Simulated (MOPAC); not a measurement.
**LiBr (SMILES [Li][Br]): PM7-HH**

Aim: the adiabatic ionisation energy of LiBr at PM7-HH, from 2 runs. 

Program for the calculation: MOPAC 23.2.5.

6 further runs of the same task are left out: 6 set aside as unsound or not needed.

**Measured values to compare with.**

From Huber and Herzberg, Constants of Diatomic Molecules, for the gas: bond length 2.17043 Å.

How close the calculation comes is told below.

## Step 1: Starting point

LiBr has 2 atoms, charge 0, and is taken as a singlet. SMILES: `[Li][Br]`. All atoms were displaced at random from a relaxed shape. The run starts from this shape.

Bond lengths: Li1–Br2 2.144 Å.

## Step 2: A structure relaxation at PM7-HH

File input.mop:

```
PM7-HH EF CYCLES=300 DISP GRADIENTS PRECISE GNORM=0.01 THREADS=1 AUX(PRECISION=6)
BrLi

Li    -0.892015     0.255898    -0.467289
Br     0.937418    -0.339585     0.478504
```

Command:

```bash
$ mopac input.mop
```

input.out:

```text
MOPAC v23.2.5
PM7-HH CALCULATION RESULTS

 *  PM7        - The PM7 Hamiltonian to be used
 *  PRECISE    - TIGHTER CRITERIA TO BE USED
 *  EF         - USE EF ROUTINE FOR MINIMUM SEARCH
 *  THREADS=1  - MULTI-THREADING NOT USED
 *  CYCLES=    - DO A MAXIMUM OF 300 STEPS
 *  GNORM      - EXIT WHEN GRADIENT NORM DROPS BELOW 0.010
 *  AUX        - OUTPUT AUXILIARY INFORMATION
 *  GRADIENTS  - ALL GRADIENTS TO BE PRINTED
 *  DISP       - PRINT DISPERSION AND HYDROGEN BOND ENERGIES
PM7-HH EF CYCLES=300 DISP GRADIENTS PRECISE GNORM=0.01 THREADS=1 AUX(PRECISION=6)
 BrLi

   ATOM   CHEMICAL          X               Y               Z
  NUMBER   SYMBOL      (ANGSTROMS)     (ANGSTROMS)     (ANGSTROMS)

     1      Li         -0.89201500  *   0.25589800  *  -0.46728900  *
     2      Br          0.93741800  *  -0.33958500  *   0.47850400  *

          CARTESIAN COORDINATES

    NO.       ATOM           X           Y           Z

     1        Li         -0.8920      0.2559     -0.4673
     2        Br          0.9374     -0.3396      0.4785

           Empirical Formula: Li Br  =     2 atoms

      MOLECULAR POINT GROUP   :   C*v

      RHF CALCULATION, NO. OF DOUBLY OCCUPIED LEVELS = 4

          Geometry optimization using EF

          DIAGONAL MATRIX USED AS START HESSIAN

 CYCLE:     1 TIME:   0.000 TIME LEFT:  2.00D  GRAD.:    24.900 HEAT: -34.45783
 CYCLE:     2 TIME:   0.008 TIME LEFT:  2.00D  GRAD.:     8.400 HEAT: -35.22247
 CYCLE:     3 TIME:   0.000 TIME LEFT:  2.00D  GRAD.:     0.861 HEAT: -35.33612
 CYCLE:     4 TIME:   0.000 TIME LEFT:  2.00D  GRAD.:     0.038 HEAT: -35.33742
 CYCLE:     5 TIME:   0.000 TIME LEFT:  2.00D  GRAD.:     0.000 HEAT: -35.33742

     GRADIENT =  0.00026 IS LESS THAN CUTOFF =  0.01000

 -------------------------------------------------------------------------------
 PM7-HH EF CYCLES=300 DISP GRADIENTS PRECISE GNORM=0.01 THREADS=1 AUX(PRECISION=6)
 BrLi

     GEOMETRY OPTIMISED USING EIGENVECTOR FOLLOWING (EF).
     SCF FIELD WAS ACHIEVED

                              PM7-HH CALCULATION

          FINAL HEAT OF FORMATION =        -35.33742 KCAL/MOL =    -147.85177 KJ/MOL

          TOTAL ENERGY            =      -5314.63218 KCAL/MOL = ELECTRONIC ENERGY + CORE-CORE REPULSION
          ENERGY OF ATOMS         =       5279.29476 KCAL/MOL
                              SUM =        -35.33742 KCAL/MOL
          DISPERSION ENERGY       =          0.00000 KCAL/MOL
                              SUM =        -35.33742 KCAL/MOL = FINAL HEAT OF FORMATION

          TOTAL ENERGY            =       -230.46426 EV
          ELECTRONIC ENERGY       =       -267.70138 EV
          CORE-CORE REPULSION     =         37.23711 EV
          COSMO AREA              =         87.53 SQUARE ANGSTROMS
          COSMO VOLUME            =         71.61 CUBIC ANGSTROMS

          GRADIENT NORM           =          0.00026          =       0.00018 PER ATOM
          IONIZATION POTENTIAL    =          8.968518 EV
          HOMO LUMO ENERGIES (EV) =         -8.969  1.328
          NO. OF FILLED LEVELS    =          4
          MOLECULAR WEIGHT        =         86.8440         POINT GROUP:  C*v

          MOLECULAR DIMENSIONS (Angstroms)

            Atom       Atom       Distance
           Br     2   Li     1     2.24937
           Br     2   Li     1     0.00000
           Li     1   Br     2     0.00000

          SCF CALCULATIONS        =          6

          WALL-CLOCK TIME         =      0.008 SECONDS
          COMPUTATION TIME        =      0.011 SECONDS

       FINAL  POINT  AND  DERIVATIVES

   PARAMETER     ATOM    TYPE            VALUE        GRADIENT
      1          1 Li    CARTESIAN X    -0.915579      0.000179  KCAL/ANGSTROM
      2          1 Li    CARTESIAN Y     0.271328     -0.000044  KCAL/ANGSTROM
      3          1 Li    CARTESIAN Z    -0.529625     -0.000003  KCAL/ANGSTROM
      4          2 Br    CARTESIAN X     0.960982     -0.000179  KCAL/ANGSTROM
      5          2 Br    CARTESIAN Y    -0.355015      0.000044  KCAL/ANGSTROM
      6          2 Br    CARTESIAN Z     0.540840      0.000003  KCAL/ANGSTROM

   ATOM   CHEMICAL          X               Y               Z
  NUMBER   SYMBOL      (ANGSTROMS)     (ANGSTROMS)     (ANGSTROMS)

     1      Li         -0.91557856  *   0.27132763  *  -0.52962545  *
     2      Br          0.96098156  *  -0.35501463  *   0.54084045  *

                             CARTESIAN COORDINATES

   1   Li       -0.915578560     0.271327630    -0.529625448
   2   Br        0.960981560    -0.355014630     0.540840448

           Empirical Formula: Li Br  =     2 atoms

      MOLECULAR POINT GROUP   :   C*v

                  EIGENVALUES
 -25.44458  -9.58668  -8.96852  -8.96852   1.32756   4.23762   4.23762   4.26759
 277.72620 277.92734 277.92734 278.60701 278.60701

              NET ATOMIC CHARGES AND DIPOLE CONTRIBUTIONS

  ATOM NO.   TYPE          CHARGE      No. of ELECS.   s-Pop       p-Pop       d-Pop
    1         Li           0.805589        0.1944     0.19286     0.00155
    2         Br          -0.805589        7.8056     1.96286     5.84250     0.00023
 DIPOLE           X         Y         Z       TOTAL
 POINT-CHG.    -7.261     2.424    -4.142     8.704
 HYBRID        -0.067     0.023    -0.038     0.081
 SUM           -7.329     2.446    -4.181     8.785

          ATOMIC ORBITAL ELECTRON POPULATIONS

     Atom    s        px        py        pz      x^2-y^2     xz        z^2       yz        xy
    1 Li   0.19286   0.00103   0.00016   0.00037
    2 Br   1.96286   1.89049   1.98771   1.96430   0.00006   0.00008   0.00003   0.00002   0.00005

 *                    *
 * JOB ENDED NORMALLY *
 *                    *

 TOTAL JOB TIME:             0.01 SECONDS

 == MOPAC DONE ==
```

It took 0.04 s on 1 thread of Arm Neoverse V1, shared host.

The path in brief:

```tsv
step	energy from the first frame kept (eV)	largest force (eV/Å)
0	0.0000	0.7635
1	-0.0332	0.2576
2	-0.0381	0.0264
3	-0.0381	0.0012
4	-0.0381	0.0000
```

After the run. Bond lengths: Li1–Br2 2.249 Å.

## Step 3: The doublet cation: a geometry optimisation at PM7-HH

File job.mop:

```
GNORM=0.05 CYCLES=300 CHARGE=1 DISP PM7-HH AUX(PRECISION=6) THREADS=1
BrLi, PM7-HH

Li -0.915579 1 0.271328 1 -0.529625 1
Br 0.960982 1 -0.355015 1 0.540840 1
```

Command:

```bash
$ mopac job.mop
```

job.out:

```text
MOPAC v23.2.5
PM7-HH CALCULATION RESULTS

 *  PM7        - The PM7 Hamiltonian to be used
 *
 *
 *
 *                 CHARGE ON SYSTEM = +1
 *
 *
 *
 *  THREADS=1  - MULTI-THREADING NOT USED
 *  CYCLES=    - DO A MAXIMUM OF 300 STEPS
 *  GNORM      - EXIT WHEN GRADIENT NORM DROPS BELOW 0.050
 *  AUX        - OUTPUT AUXILIARY INFORMATION
 *  DISP       - PRINT DISPERSION AND HYDROGEN BOND ENERGIES
GNORM=0.05 CYCLES=300 CHARGE=1 DISP PM7-HH AUX(PRECISION=6) THREADS=1
 BrLi, PM7-HH

   ATOM   CHEMICAL          X               Y               Z
  NUMBER   SYMBOL      (ANGSTROMS)     (ANGSTROMS)     (ANGSTROMS)

     1      Li         -0.91557900  *   0.27132800  *  -0.52962500  *
     2      Br          0.96098200  *  -0.35501500  *   0.54084000  *

          CARTESIAN COORDINATES

    NO.       ATOM           X           Y           Z

     1        Li         -0.9156      0.2713     -0.5296
     2        Br          0.9610     -0.3550      0.5408

           Empirical Formula: Li Br  =     2 atoms

      MOLECULAR POINT GROUP   :   C*v

          UHF CALCULATION, NO. OF ALPHA ELECTRONS =    4
                           NO. OF BETA  ELECTRONS =    3

          Geometry optimization using EF

          DIAGONAL MATRIX USED AS START HESSIAN

 CYCLE:     1 TIME:   0.000 TIME LEFT:  2.00D  GRAD.:    37.027 HEAT:  166.3770
 CYCLE:     2 TIME:   0.000 TIME LEFT:  2.00D  GRAD.:    19.865 HEAT:  164.3056
 CYCLE:     3 TIME:   0.000 TIME LEFT:  2.00D  GRAD.:     5.855 HEAT:  163.2202
 CYCLE:     4 TIME:   0.000 TIME LEFT:  2.00D  GRAD.:     2.131 HEAT:  163.0876
 CYCLE:     5 TIME:   0.008 TIME LEFT:  2.00D  GRAD.:     0.766 HEAT:  163.0613
 CYCLE:     6 TIME:   0.000 TIME LEFT:  2.00D  GRAD.:     0.575 HEAT:  163.0472
 CYCLE:     7 TIME:   0.000 TIME LEFT:  2.00D  GRAD.:     0.415 HEAT:  163.0398
 CYCLE:     8 TIME:   0.000 TIME LEFT:  2.00D  GRAD.:     0.334 HEAT:  163.0356
 CYCLE:     9 TIME:   0.008 TIME LEFT:  2.00D  GRAD.:     0.267 HEAT:  163.0331
 CYCLE:    10 TIME:   0.000 TIME LEFT:  2.00D  GRAD.:     0.042 HEAT:  163.0313

     GRADIENT =  0.04229 IS LESS THAN CUTOFF =  0.05000

 -------------------------------------------------------------------------------
 GNORM=0.05 CYCLES=300 CHARGE=1 DISP PM7-HH AUX(PRECISION=6) THREADS=1
 BrLi, PM7-HH

     GEOMETRY OPTIMISED USING EIGENVECTOR FOLLOWING (EF).
     SCF FIELD WAS ACHIEVED

                              PM7-HH CALCULATION

          FINAL HEAT OF FORMATION =        163.03132 KCAL/MOL =     682.12304 KJ/MOL

          TOTAL ENERGY            =      -5116.26344 KCAL/MOL = ELECTRONIC ENERGY + CORE-CORE REPULSION
          ENERGY OF ATOMS         =       5279.29476 KCAL/MOL
                              SUM =        163.03132 KCAL/MOL
          DISPERSION ENERGY       =          0.00000 KCAL/MOL
                              SUM =        163.03132 KCAL/MOL = FINAL HEAT OF FORMATION

          TOTAL ENERGY            =       -221.86218 EV
          ELECTRONIC ENERGY       =       -255.43956 EV
          CORE-CORE REPULSION     =         33.57737 EV
          COSMO AREA              =         91.17 SQUARE ANGSTROMS
          COSMO VOLUME            =         74.96 CUBIC ANGSTROMS

          GRADIENT NORM           =          0.04229          =       0.02991 PER ATOM
          IONIZATION POTENTIAL    =         15.757869 EV
          ALPHA SOMO LUMO (EV)    =        -15.809 -4.167
          BETA  SOMO LUMO (EV)    =        -15.758 -8.165
          NO. OF ALPHA ELECTRONS  =          4
          NO. OF BETA  ELECTRONS  =          3
          MOLECULAR WEIGHT        =         86.8440         POINT GROUP:  C*v

          MOLECULAR DIMENSIONS (Angstroms)

            Atom       Atom       Distance
           Br     2   Li     1     2.55951
           Br     2   Li     1     0.00000
           Li     1   Br     2     0.00000

          SCF CALCULATIONS        =         11

          WALL-CLOCK TIME         =      0.023 SECONDS
          COMPUTATION TIME        =      0.021 SECONDS

   ATOM   CHEMICAL          X               Y               Z
  NUMBER   SYMBOL      (ANGSTROMS)     (ANGSTROMS)     (ANGSTROMS)

     1      Li         -0.99431229  *   0.32871508  *  -0.67713700  *
     2      Br          1.03971529  *  -0.41240208  *   0.68835200  *

                             CARTESIAN COORDINATES

   1   Li       -0.994312290     0.328715084    -0.677136999
   2   Br        1.039715290    -0.412402084     0.688351999

           Empirical Formula: Li Br  =     2 atoms

      MOLECULAR POINT GROUP   :   C*v

          ALPHA EIGENVALUES
 -29.28817 -16.67293 -16.24492 -15.80872  -4.16661  -1.58911  -1.58781  -1.58345
 242.84832 243.45357 243.98744 246.41447 246.45697

           BETA EIGENVALUES
 -27.78037 -16.19640 -15.75787  -8.16538  -4.14526  -1.59915  -1.59789  -1.59351
 246.95733 246.98660 248.04651 248.58021 248.88428

              NET ATOMIC CHARGES AND DIPOLE CONTRIBUTIONS

  ATOM NO.   TYPE          CHARGE      No. of ELECS.   s-Pop       p-Pop       d-Pop
    1         Li           0.911513        0.0885     0.08822     0.00026
    2         Br           0.088487        6.9115     1.97423     4.93665     0.00063
 DIPOLE           X         Y         Z       TOTAL
 POINT-CHG.    -8.125     2.960    -5.454    10.224
 HYBRID        -0.005     0.002    -0.004     0.007
 SUM           -8.130     2.962    -5.458    10.231

          ATOMIC ORBITAL ELECTRON POPULATIONS

     Atom    s        px        py        pz      x^2-y^2     xz        z^2       yz        xy
    1 Li   0.08822   0.00016   0.00003   0.00007
    2 Br   1.97423   1.77505   1.86779   1.29382   0.00003   0.00024   0.00015   0.00014   0.00006

                    (SZ)    =    0.500000
                    (S**2)  =    0.751071

          ATOMIC ORBITAL SPIN POPULATIONS

    Atom   Total    s     px     py     pz   x^2-y^2  xz     z^2    yz     xy
         Atomic
    1 Li -0.0029 -0.003 -0.000  0.000  0.000
    2 Br  1.0029  0.003  0.185  0.127  0.688  0.000 -0.000 -0.000 -0.000  0.000

 *                    *
 * JOB ENDED NORMALLY *
 *                    *

 TOTAL JOB TIME:             0.02 SECONDS

 == MOPAC DONE ==
```

Wall time 0.04 s (1 thread of Arm Neoverse V1, shared host).

The path in brief:

```tsv
step	energy from the first frame kept (eV)	largest force (eV/Å)
0	0.0000	1.1354
1	-0.0898	0.6091
2	-0.1369	0.1795
3	-0.1426	0.0653
4	-0.1438	0.0235
5	-0.1444	0.0176
6	-0.1447	0.0127
7	-0.1449	0.0102
8	-0.1450	0.0082
9	-0.1451	0.0013
```

After the run. Bond lengths: Li1–Br2 2.560 Å.

## Step 4: What came out

Level: PM7-HH.

| quantity | value |
| --- | --- |
| run 1, PM7-HH: total energy at the end | -8.46941 Eh |
| run 1, PM7-HH: dipole moment | 8.78 D |
| run 1, PM7-HH: HOMO energy | -8.97 eV |
| run 1, PM7-HH: LUMO energy | 1.33 eV |
| run 1, PM7-HH: HOMO–LUMO gap | 10.30 eV |
| run 1, PM7-HH: bond length | 2.249 Å |
| run 1, PM7-HH: heat of formation | -35.3 kcal/mol |
| doublet cation: total energy at the end | -8.15328 Eh |
| doublet cation: HOMO energy (over α and β) | -15.76 eV |
| doublet cation: LUMO energy (over α and β) | -8.16 eV |
| doublet cation: bond length | 2.560 Å |
| doublet cation: heat of formation | 163.0 kcal/mol |
| doublet cation: ⟨S²⟩ | 0.751 |
| adiabatic ionisation energy (to the doublet cation, no zero-point term) | 8.602 eV |

The adiabatic ionisation energy (to the doublet cation, no zero-point term) is 8.60 eV (830 kJ/mol). The optimisation (run 1, PM7-HH) took 4 steps and changed the energy by -0.038 eV. The measured bond length is 2.170 Å (Huber and Herzberg, Constants of Diatomic Molecules); the computed value is 0.079 Å (4 %) too high. The optimisation (doublet cation) took 9 steps and changed the energy by -0.145 eV.
